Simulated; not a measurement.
# In2S: further runs on a relaxed guess

This session takes a relaxed cell of In2S and sets out to see whether it has a gap, which orbitals make up the states near it and how charge is shared, tighten the relaxation and test it by its phonons.

Method: DFT PBE, scalar-relativistic, plane waves, PAW.

### Step 1. The system as given

The structure is tetragonal, space group P-4m2 (No. 115). The conventional cell has a = 3.943 Å, b = 3.943 Å, c = 5.433 Å, α = 90.00°, β = 90.00°, γ = 90.00°. Around In (site symmetry 2mm) lie 2 S at 2.70 Å. S (site symmetry -4m2) is surrounded by 4 In at 2.70 Å.

Coordinates:

```
CELL_PARAMETERS angstrom
3.94313 0.00000 0.00000
0.00000 3.94313 0.00000
0.00000 0.00000 5.43260
ATOMIC_POSITIONS crystal
In 0.50000 0.00000 0.66096
In 0.00000 0.50000 0.33904
S 0.00000 0.00000 0.00000
```

It is the end of an earlier relaxation with the same method, from a database cell with other species swapped in; it is a trial structure. At a tolerance of 0.05 Å it has space group P-4m2 (No. 115); it has 28.16 Å³/atom, an uncorrected energy of -0.28 eV/atom over the elements.

### Step 2. Electronic structure at the relaxed geometry

input.yaml reads:

```yaml
crystal:
  lattice:
    - [3.9431304016, 0.0, 0.0]
    - [0.0, 3.9431304016, 0.0]
    - [0.0, 0.0, 5.4326040988]
  atoms:
    - { symbol: In, position: [0.5, 0.0, 0.6609598516] }
    - { symbol: In, position: [0.0, 0.5, 0.3390401484] }
    - { symbol: S, position: [0.0, 0.0, 0.0] }
basis:
  ecutwfc: 420
kpoints:
  mp_grid: { grid: [12, 12, 10] }
  band_path:
    path:
      - [[0.0, 0.0, 0.0], [0.0, 0.5, 0.0], [0.5, 0.5, 0.0], [0.0, 0.0, 0.0], [0.0, 0.0, 0.5], [0.0, 0.5, 0.5], [0.5, 0.5, 0.5], [0.0, 0.0, 0.5]]
      - [[0.0, 0.5, 0.0], [0.0, 0.5, 0.5]]
      - [[0.5, 0.5, 0.0], [0.5, 0.5, 0.5]]
    npoints: 14
hamiltonian:
  xc: pbe
scf:
  occupations: { method: gaussian, width: 0.1 }
  n_extra_bands: 7
output:
  forces: true
  stress: true
  eigenvalues: true
  populations: true
  dos: { projected: true, de: 0.02, nscf_kmesh: { grid: [15, 15, 12] } }
  bader: true
  write_density: true
  write_potential: true
  elf: true
  volumetric_format: npy
```

Command:

```bash
$ dft run input.yaml --threads 1 --pin off --max-ram 2048MiB --backend cpu --events-out ev --progress --plain --runs-dir out
```

Output:

```text
Warning: RAYON_NUM_THREADS=1 ignored (pool sized by the plan → 1); use --threads N
scf.n_extra_bands = 7 over 16 filled bands (N_el = 32.0): the run solves 23 bands
Engine: dft, aarch64-unknown-linux-gnu
Pseudopotentials: kind: paw
Pseudopotential: In, paw, valence charge 13, recommended cutoff 420 eV (normal), In.paw
Pseudopotential: S, paw, valence charge 6, recommended cutoff 420 eV (normal), S.paw
Functional definition: PBE
  parameter kappa = 0.804
  parameter beta = 0.06672455060314922
  exchange = pbe_x(kappa = kappa, mu = beta*pi^2/3)
  correlation = pbe_c(beta = beta)
Crystal: 3 atoms, lattice volume = 84.468 Å³
Basis set: ecut = 420 eV, 1651 PW (Γ), exchange–correlation on 54×54×80 points (8 copies of the dense FFT grid, shifted against one another)
Bands: 23, of which v1, the nominal top of the filled ones, is band 16 counted from 1 (15 counted from 0)
Symmetry: 8 space group operations
Space group: P-4m2 (ITA 115), of the structure as read, at distance tolerance 4.4e-5 Å
k-points: 168 of 1440 (time reversal used)
Non-local potential: In, projectors of the file, l = 0: 2, l = 1: 2, l = 2: 2, l = 3: 2
Non-local potential: S, projectors of the file, l = 0: 2, l = 1: 2, l = 2: 2
PAW form: soft (Blöchl's): semilocal exchange-correlation on the pseudo side does not see the compensation charge
PAW one-centre angular grid: In, 590 points (default); XC on 64 Gauss nodes
PAW one-centre angular grid: S, 110 points (default); XC on 64 Gauss nodes
Initial density: superposition of atomic densities (neutral atoms: chi_scale 0, normalization atom), corrected by the library's trained network
Initial wavefunctions: pseudopotential atomic-orbital guess
Functional: x = pbe(κ = 0.804, μ = 0.2195149727645171), c = pbe(β = 0.06672455060314922)
SCF iter   1: F=—  HF=-12098.594962 eV  |F-HF|=—  |Δ(HF+E_count)|=         —  Δρ=1.58e-3  dr2=3.75e-3  ethr=1.77e-3  ⟨swp⟩=6.6  Hψ=19534  notcnv=0  defer=4
preconditioner: auto → Kerker (q_TF=auto, 2.321 Å⁻¹)  [metal: Δε(μ)=0.063 eV  Ē_g=15.468 eV  σ=0.100 eV  W_gap=0.33  n_scr=20 (ndim 8)  ℏωp=22.9 eV  f_vac=0.018  D(μ)=0.50/eV (n_scr^D=0)]
SCF iter   2: F=—  HF=-12098.592982 eV  |F-HF|=—  |Δ(HF+E_count)|=   1.98e-3  Δρ=9.95e-4  dr2=9.91e-4  ethr=1.17e-5  ⟨swp⟩=2.0  Hψ=7017  notcnv=0  defer=9
SCF iter   3: F=—  HF=-12098.593184 eV  |F-HF|=—  |Δ(HF+E_count)|=   2.02e-4  Δρ=3.96e-4  dr2=2.06e-4  ethr=3.10e-6  ⟨swp⟩=2.8  Hψ=6261  notcnv=0  defer=9
SCF iter   4: F=—  HF=-12098.593281 eV  |F-HF|=—  |Δ(HF+E_count)|=   9.68e-5  Δρ=1.88e-4  dr2=4.66e-5  ethr=6.43e-7  ⟨swp⟩=2.0  Hψ=4238  notcnv=0  defer=9
SCF iter   5: F=—  HF=-12098.593401 eV  |F-HF|=—  |Δ(HF+E_count)|=   1.21e-4  Δρ=4.64e-5  dr2=3.97e-6  ethr=1.46e-7  ⟨swp⟩=3.0  Hψ=6300  notcnv=0  defer=9
SCF iter   6: F=—  HF=-12098.593404 eV  |F-HF|=—  |Δ(HF+E_count)|=   2.21e-6  Δρ=1.51e-5  dr2=5.58e-7  ethr=1.24e-8  ⟨swp⟩=2.1  Hψ=4656  notcnv=0  defer=9
SCF iter   7: F=-12098.593404 eV  HF=-12098.593404 eV  |F-HF|=2.03e-8  |Δ(HF+E_count)|=   4.28e-7  Δρ=5.23e-6  dr2=4.72e-8  ethr=3.13e-10  ⟨swp⟩=13.0  Hψ=29028  notcnv=0
SCF 1 converged in 7 iterations: F = -12098.593404 eV  dr2 = 4.72e-8
NSCF: frozen V_eff on 129 k-points
NSCF: frozen V_eff on 252 k-points
SCF converged after 7 iterations
Free energy (F): -12098.593404 eV
Harris-Foulkes:  -12098.593404 eV  (|F-HF|=2.03e-8)
Internal energy: -12098.590848 eV  (E = F + TS)
E sigma→0 (E₀):  -12098.592126 eV
Entropy (-TS):   -0.002556 eV (-0.852 meV/atom)
Fermi energy:    7.239004 eV
--- Per-component energies (eV) ---
  E_band       = -117.953424
  E_kinetic    = 587.318424
  E_local      = -2685.734214  (includes V_loc(G=0)·N_el)
  E_nonlocal   = 761.639890
  E_hartree    = 1053.961771
  E_xc         = -527.813178
  E_vxc        = -285.585781  (∫ρ·V_xc dr)
  E_paw        = -8905.056715  (= ΣΔE_a)
  E_vpaw       = -603.509829  (= ΣTr[D̂ρ^β])
  E_aug_tail   = 0.000053  (compensation charges beyond the density's cutoff)
  E_ewald      = -2382.906880
  E_smearing   = -0.002556  (= −TS)
  E_closure    = -0.000000  (closes the sum)
  Σ components = -12098.593404   (vs F -12098.593404, Δ=0.00e0)
--- Forces (eV/Å), atoms counted from 1 ---
  atom   1  In    -0.00000000     0.00000000     0.00483681
  atom   2  In     0.00000000     0.00000000    -0.00483681
  atom   3  S      0.00000000     0.00000000     0.00000000
  max |Σ_I F_I| component: 4.16e-17 eV/Å
--- Stress (GPa, compression-positive) ---
        0.010130       0.000000      -0.000000
        0.000000       0.010130       0.000000
       -0.000000       0.000000       0.011028
  P = ⅓ Tr σ = 0.0104 GPa (0.104 kbar)
--- Band table (eV; the first three rows and the last of 168) ---
  k-point 0: bands = ["-7.5182", "-7.3147", "-7.3005", "-7.3005", "-7.2811", "-7.2150", "-7.1489", "-7.1267", "-7.1267", "-7.0948", "-5.7647", "0.8621", "1.9547", "4.8293", "4.8293", "8.7215", "9.3377", "10.8823", "10.8823", "12.0597", "13.2418", "13.2418", "13.5755"]
  k-point 1: bands = ["-7.5113", "-7.3145", "-7.2991", "-7.2991", "-7.2828", "-7.2208", "-7.1467", "-7.1285", "-7.1285", "-7.0951", "-5.7562", "0.5546", "2.3520", "4.8504", "4.8504", "8.4981", "9.4608", "10.6834", "10.6834", "12.0554", "13.1474", "13.5030", "13.5030"]
  k-point 2: bands = ["-7.4917", "-7.3138", "-7.2951", "-7.2951", "-7.2904", "-7.2330", "-7.1422", "-7.1335", "-7.1335", "-7.0957", "-5.7336", "0.0807", "3.0955", "4.9073", "4.9073", "7.9941", "9.6887", "10.2719", "10.2719", "12.0741", "12.5939", "14.0961", "14.0961"]
  k-point 167: bands = ["-7.4790", "-7.3494", "-7.3270", "-7.2779", "-7.2779", "-7.1969", "-7.1969", "-7.1366", "-7.1366", "-7.1322", "-4.6820", "2.3196", "2.3196", "2.8659", "5.3074", "5.3074", "6.0684", "8.6656", "9.8994", "12.5600", "12.9660", "12.9660", "15.5646"]
--- Löwdin populations: 3 sites ---
  site symbol       q [e]
     0     In     12.8386
     1     In     12.8386
     2      S      6.2597
  spilling = 0.001972 (of n_electrons = 32.000000)
--- Bader charges: 3 sites ---
  site symbol  charge [e]  shift [e]
     0     In      0.4671     0.0006
     1     In      0.4671     0.0006
     2      S     -0.9342     0.0011
  estimated error of the sums over rays = 2.0e-4 e
```

Run time: 3.2 min. Hardware: 1 thread of Arm Neoverse N1, shared host; peak memory 0.58 GiB.

By site:

| atom | Löwdin electrons | Bader charge (e) | Bader volume (Å³) |
| --- | --- | --- | --- |
| In1 | 12.84 | +0.47 | 27.3 |
| In2 | 12.84 | +0.47 | 27.3 |
| S3 | 6.26 | -0.93 | 29.9 |

From bands.tsv, the levels nearest the Fermi level at the path's corners, in eV from the Fermi level:

```tsv
point	band 13	band 14	band 15	band 16	band 17	band 18	band 19	band 20
Γ	-5.28	-2.41	-2.41	1.48	2.10	3.64	3.64	4.82
X	-4.47	-3.46	-2.02	-1.96	0.46	3.49	4.40	5.60
M	-5.15	-3.26	-1.71	-0.80	-0.80	-0.33	3.01	3.01
Γ	-5.28	-2.41	-2.41	1.48	2.10	3.64	3.64	4.82
Z	-2.17	-2.17	-1.71	-1.37	2.25	2.25	3.32	3.68
R	-5.64	-3.90	-1.95	-0.41	1.67	3.11	4.68	4.73
A	-4.92	-4.37	-1.93	-1.93	-1.17	1.43	2.66	5.32
Z	-2.17	-2.17	-1.71	-1.37	2.25	2.25	3.32	3.68
X	-4.47	-3.46	-2.02	-1.96	0.46	3.49	4.40	5.60
R	-5.64	-3.90	-1.95	-0.41	1.67	3.11	4.68	4.73
M	-5.15	-3.26	-1.71	-0.80	-0.80	-0.33	3.01	3.01
A	-4.92	-4.37	-1.93	-1.93	-1.17	1.43	2.66	5.32
```

States per cell in windows of 1 eV, from dos.tsv and pdos.tsv (zero at the Fermi level):

```
from  to  total  In 5s  In 5p  S 3p
  -7  -6   1.00   0.50   0.25  0.21
  -6  -5   1.26   0.54   0.23  0.46
  -5  -4   1.33   0.46   0.21  0.61
  -4  -3   1.47   0.13   0.44  0.85
  -3  -2   2.51   0.19   0.67  1.61
  -2  -1   1.16   0.31   0.38  0.43
  -1   0   0.99   0.36   0.31  0.28
   0   1   0.73   0.21   0.38  0.11
   1   2   1.59   0.26   0.96  0.23
   2   3   1.98   0.19   1.35  0.26
   3   4   1.70   0.26   1.05  0.22
   4   5   1.31   0.05   0.88  0.12
   5   6   2.07   0.08   1.21  0.14
```

A further 22 or so states lie below the table's range.

Density in a lattice plane of the grid's cell (edges 3.94 and 5.43 Å, at 0.000 of the third edge), which holds In and S.

Ten even steps from ' ' (-0.02 e/Å³) to '@' (12.45 e/Å³):
```
                                    
                                    
                                    
                ......              
            ..::--==--::..          
            ..==**%%**==..          
            ::==%%@@%%==::          
            ..--++**++--..          
              ..::::::..            
                                    
                                    
                                    
                                    
                                    
                                    
                                    
                                    
                                    
                                    
                                    
```
Columns run along the first of these edges and rows up along the second, over one cell in 18 and 20 even steps from the bottom left corner. Atoms in the plane (fractional): In at (0.50, 0.66), S at (0.00, 0.00).

ELF in the same plane.

Values, 12 rows by 8 columns:
```
0.48 0.83 0.79 0.28 0.14 0.28 0.79 0.83
0.80 0.78 0.40 0.20 0.25 0.20 0.40 0.78
0.43 0.33 0.19 0.20 0.06 0.20 0.19 0.33
0.11 0.18 0.26 0.08 0.00 0.08 0.26 0.18
0.08 0.20 0.28 0.19 0.04 0.19 0.28 0.20
0.09 0.18 0.32 0.31 0.32 0.31 0.32 0.18
0.08 0.11 0.23 0.35 0.36 0.35 0.23 0.11
0.11 0.09 0.08 0.14 0.20 0.14 0.08 0.09
0.43 0.33 0.13 0.04 0.03 0.04 0.13 0.33
0.80 0.76 0.53 0.13 0.02 0.13 0.53 0.76
0.48 0.78 0.77 0.32 0.03 0.32 0.77 0.78
0.03 0.60 0.85 0.39 0.07 0.39 0.85 0.60
```
Columns run along the first of these edges and rows up along the second, over one cell in 8 and 12 even steps from the bottom left corner. Atoms in the plane (fractional): In at (0.50, 0.66), S at (0.00, 0.00).

Both are smooth fields of the valence electrons: close to the nuclei they are not physical.

The highest ELF values outside the cores: 0.88 in the shell around S, 0.9 Å from S.

### Step 3. Relaxing to 0.001 eV/Å, on the response runs' mesh and smearing

input.yaml reads:

```yaml
crystal:
  lattice:
    - [3.9431304016, 0.0, 0.0]
    - [0.0, 3.9431304016, 0.0]
    - [0.0, 0.0, 5.4326040988]
  atoms:
    - { symbol: In, position: [0.5, 0.0, 0.6609598516] }
    - { symbol: In, position: [0.0, 0.5, 0.3390401484] }
    - { symbol: S, position: [0.0, 0.0, 0.0] }
basis:
  ecutwfc: 420
kpoints:
  mp_grid: { grid: [12, 12, 10] }
hamiltonian:
  xc: pbe
scf:
  occupations: { method: fermi_dirac, width: 0.15 }
output:
  forces: true
  stress: true
  eigenvalues: true
  write_density: true
  write_potential: true
  elf: true
  volumetric_format: npy
relax:
  adjacent_minimum: "off"
  f_tol: 0.001
  max_steps: 60
  cell: { stress_tol: 0.01 }
```

Command:

```bash
$ dft run input.yaml --threads 1 --pin off --max-ram 2048MiB --backend cpu --events-out ev --progress --plain --runs-dir out
```

Output (excerpt; [...] marks lines left out):

```text
Warning: RAYON_NUM_THREADS=1 ignored (pool sized by the plan → 1); use --threads N
band count auto-derived: 21 (N_el = 32.0; filled up to band 16; 20 by the electrons, moments and atoms)
[...]
Pseudopotentials: kind: paw
Pseudopotential: In, paw, valence charge 13, recommended cutoff 420 eV (normal), In.paw
Pseudopotential: S, paw, valence charge 6, recommended cutoff 420 eV (normal), S.paw
Functional definition: PBE
[...]
Crystal: 3 atoms, lattice volume = 84.468 Å³
Basis set: ecut = 420 eV, 1651 PW (Γ), exchange–correlation on 54×54×80 points (8 copies of the dense FFT grid, shifted against one another)
Bands: 21, of which v1, the nominal top of the filled ones, is band 16 counted from 1 (15 counted from 0)
Symmetry: 8 space group operations
Space group: P-4m2 (ITA 115), of the structure as read, at distance tolerance 4.4e-5 Å
k-points: 168 of 1440 (time reversal used)
[...]
        0.000000      -0.002007      -0.000000
       -0.000000      -0.000000       0.002750
  P = ⅓ Tr σ = -0.0004 GPa (-0.004 kbar)
--- Band table (eV; the first three rows and the last of 168) ---
  k-point 0: bands = ["-7.5421", "-7.3386", "-7.3260", "-7.3260", "-7.3068", "-7.2422", "-7.1752", "-7.1534", "-7.1534", "-7.1232", "-5.7877", "0.8473", "1.9268", "4.8027", "4.8027", "8.6829", "9.3005", "10.8595", "10.8595", "12.0351", "13.1971"]
[...]
--- Relaxed structure (3 steps of the walk, 3 accepted, 1 SCFs on fresh bases) ---
  F+E_penalty+E_count = -12098.61425660 eV   max|allowed force component| = 8.327e-5 eV/Å   (the final SCF, on the basis selected at the relaxed cell)
  cell:  # Å, volume = 84.6815 Å³
    - [3.945283306464188, 0.0, 5.452078082446751e-33]
    - [0.0, 3.945283306464188, 0.0]
    - [7.51154000021389e-33, 0.0, 5.440417144925428]
  atoms:
    - { symbol: In, position: [0.4999999999999999, 0.0, 0.6615368004519765] }
    - { symbol: In, position: [-1.1722239428485061e-33, 0.4999999999999999, 0.3384631995480237] }
    - { symbol: S, position: [1.8546030753437107e-68, 0.0, 7.982927912784901e-20] }
```

It took 4.3 min on 1 thread of Arm Neoverse N1, shared host; peak memory 0.52 GiB.

Step by step:

```csv
step,E - E(step 1) (eV/cell),largest force component (eV/Å),pressure (GPa),volume (Å³)
1,0.0000,0.0080,0.05,84.47
2,0.0000,0.0091,0.01,84.72
3,0.0000,0.0001,0.00,84.68
4,-0.0001,0.0001,0.00,84.68
```

Step 1 is the start. Step 4 repeats the geometry before it on a plane-wave basis chosen anew for that cell, so its energy need not be comparable with the rows above.

|  | before | after | change |
| --- | --- | --- | --- |
| a (Å) | 3.943 | 3.945 | +0.1 % |
| b (Å) | 3.943 | 3.945 | +0.1 % |
| c (Å) | 5.433 | 5.440 | +0.1 % |
| volume (Å³/atom) | 28.16 | 28.23 | +0.3 % |
| shortest distance (Å) | 2.698 | 2.699 | 0.0 % |
| space group (0.01 Å) | P-4m2 | P-4m2 | same |

Forces and stress were held to the start's 8 operations: a distortion of lower symmetry was not tested.

Density in a lattice plane of the grid's cell (edges 3.95 and 5.44 Å, at 0.000 of the third edge), which holds In and S.

Ten even steps from ' ' (-0.02 e/Å³) to '@' (12.44 e/Å³):
```
                                    
                                    
                                    
                ......              
            ..::--==--::..          
            ..==##%%##==..          
            ::==%%@@%%==::          
            ..--++**++--..          
              ..::::::..            
                                    
                                    
                                    
                                    
                                    
                                    
                                    
                                    
                                    
                                    
                                    
```
Columns run along the first of these edges and rows up along the second, over one cell in 18 and 20 even steps from the bottom left corner. Atoms in the plane (fractional): In at (0.50, 0.66), S at (1.00, 0.00).

ELF in the same plane.

Values, 12 rows by 8 columns:
```
0.48 0.83 0.79 0.28 0.14 0.28 0.79 0.83
0.80 0.77 0.40 0.20 0.25 0.20 0.40 0.77
0.43 0.33 0.19 0.20 0.06 0.20 0.19 0.33
0.11 0.18 0.26 0.08 0.00 0.08 0.26 0.18
0.08 0.20 0.28 0.20 0.04 0.20 0.28 0.20
0.09 0.18 0.32 0.31 0.32 0.31 0.32 0.18
0.08 0.11 0.23 0.35 0.36 0.35 0.23 0.11
0.11 0.09 0.08 0.14 0.20 0.14 0.08 0.09
0.43 0.33 0.13 0.04 0.03 0.04 0.13 0.33
0.80 0.76 0.53 0.13 0.02 0.13 0.53 0.76
0.48 0.78 0.77 0.32 0.03 0.32 0.77 0.78
0.03 0.60 0.85 0.39 0.07 0.39 0.85 0.60
```
Columns run along the first of these edges and rows up along the second, over one cell in 8 and 12 even steps from the bottom left corner. Atoms in the plane (fractional): In at (0.50, 0.66), S at (1.00, 0.00).

Both are smooth fields of the valence electrons: close to the nuclei they are not physical.

The highest ELF values outside the cores: 0.88 in the shell around S, 0.9 Å from S.

### Step 4. Changed: xc_grid 4, dispersion d3bj

input.yaml reads:

```yaml
crystal:
  lattice:
    - [3.9452833065, 0.0, 0.0]
    - [0.0, 3.9452833065, 0.0]
    - [0.0, 0.0, 5.4404171449]
  atoms:
    - { symbol: In, position: [0.5, 0.0, 0.6615368005] }
    - { symbol: In, position: [0.0, 0.5, 0.3384631995] }
    - { symbol: S, position: [0.0, 0.0, 0.0] }
basis:
  ecutwfc: 420
  xc_grid: 4
kpoints:
  mp_grid: { grid: [12, 12, 10] }
hamiltonian:
  xc: pbe
  dispersion: d3bj
scf:
  occupations: { method: fermi_dirac, width: 0.15 }
output:
  forces: true
  eigenvalues: true
  stress: true
```

Command:

```bash
$ dft run input.yaml --threads 1 --pin off --max-ram 2048MiB --backend cpu --events-out ev --progress --plain --runs-dir out
```

Output (excerpt; [...] marks lines left out):

```text
Warning: RAYON_NUM_THREADS=1 ignored (pool sized by the plan → 1); use --threads N
band count auto-derived: 21 (N_el = 32.0; filled up to band 16; 20 by the electrons, moments and atoms)
[...]
Pseudopotentials: kind: paw
Pseudopotential: In, paw, valence charge 13, recommended cutoff 420 eV (normal), In.paw
Pseudopotential: S, paw, valence charge 6, recommended cutoff 420 eV (normal), S.paw
Functional definition: PBE
[...]
Crystal: 3 atoms, lattice volume = 84.682 Å³
Basis set: ecut = 420 eV, 1651 PW (Γ), exchange–correlation on 108×108×160 points (64 copies of the dense FFT grid, shifted against one another)
Bands: 21, of which v1, the nominal top of the filled ones, is band 16 counted from 1 (15 counted from 0)
Symmetry: 8 space group operations
Space group: P-4m2 (ITA 115), of the structure as read, at distance tolerance 4.4e-5 Å
k-points: 168 of 1440 (time reversal used)
[...]
SCF iter   7: F=-12099.452805 eV  HF=-12099.452805 eV  |F-HF|=1.23e-8  |Δ(HF+E_count)|=   3.89e-7  Δρ=5.93e-6  dr2=5.06e-8  ethr=3.13e-10  ⟨swp⟩=6.1  Hψ=16512  notcnv=0
[...]
SCF converged after 7 iterations
Free energy (F): -12099.452805 eV
[...]
E sigma→0 (E₀):  -12099.429075 eV
Entropy (-TS):   -0.047460 eV (-15.820 meV/atom)
Fermi energy:    7.232977 eV
[...]
--- Forces (eV/Å), atoms counted from 1 ---
  atom   1  In    -0.00000000     0.00000000     0.00508318
  atom   2  In     0.00000000     0.00000000    -0.00508318
  atom   3  S      0.00000000     0.00000000     0.00000000
[...]
--- Stress (GPa, compression-positive) ---
       -1.681595       0.000000      -0.000000
        0.000000      -1.681595       0.000000
       -0.000000       0.000000      -1.673188
  P = ⅓ Tr σ = -1.6788 GPa (-16.788 kbar)
--- Band table (eV; the first three rows and the last of 168) ---
  k-point 0: bands = ["-7.5423", "-7.3388", "-7.3262", "-7.3262", "-7.3069", "-7.2424", "-7.1754", "-7.1536", "-7.1536", "-7.1234", "-5.7878", "0.8472", "1.9267", "4.8027", "4.8027", "8.6828", "9.3004", "10.8594", "10.8595", "12.0351", "13.1970"]
[...]
```

It took 52 s on 1 thread of Arm Neoverse N1, shared host; peak memory 0.54 GiB.

| run | ending | energy change | pressure (GPa) | gap (eV) | force (eV/Å) | cycles | time |
| --- | --- | --- | --- | --- | --- | --- | --- |
| step 3 | converged | 0 | 0.0 | 0.00 | 0.00 | 25 | 4.3 min |
| variant | converged | -279.5 meV/atom (offset of the dispersion model) | -1.7 | 0.00 | 0.01 | 7 | 52 s |

Changing the numerical grids and dispersion term moves the energy by -279.5 meV/atom, and the pressure goes from 0.0 to -1.7 GPa.

(Part 1 of 2 ends here.)
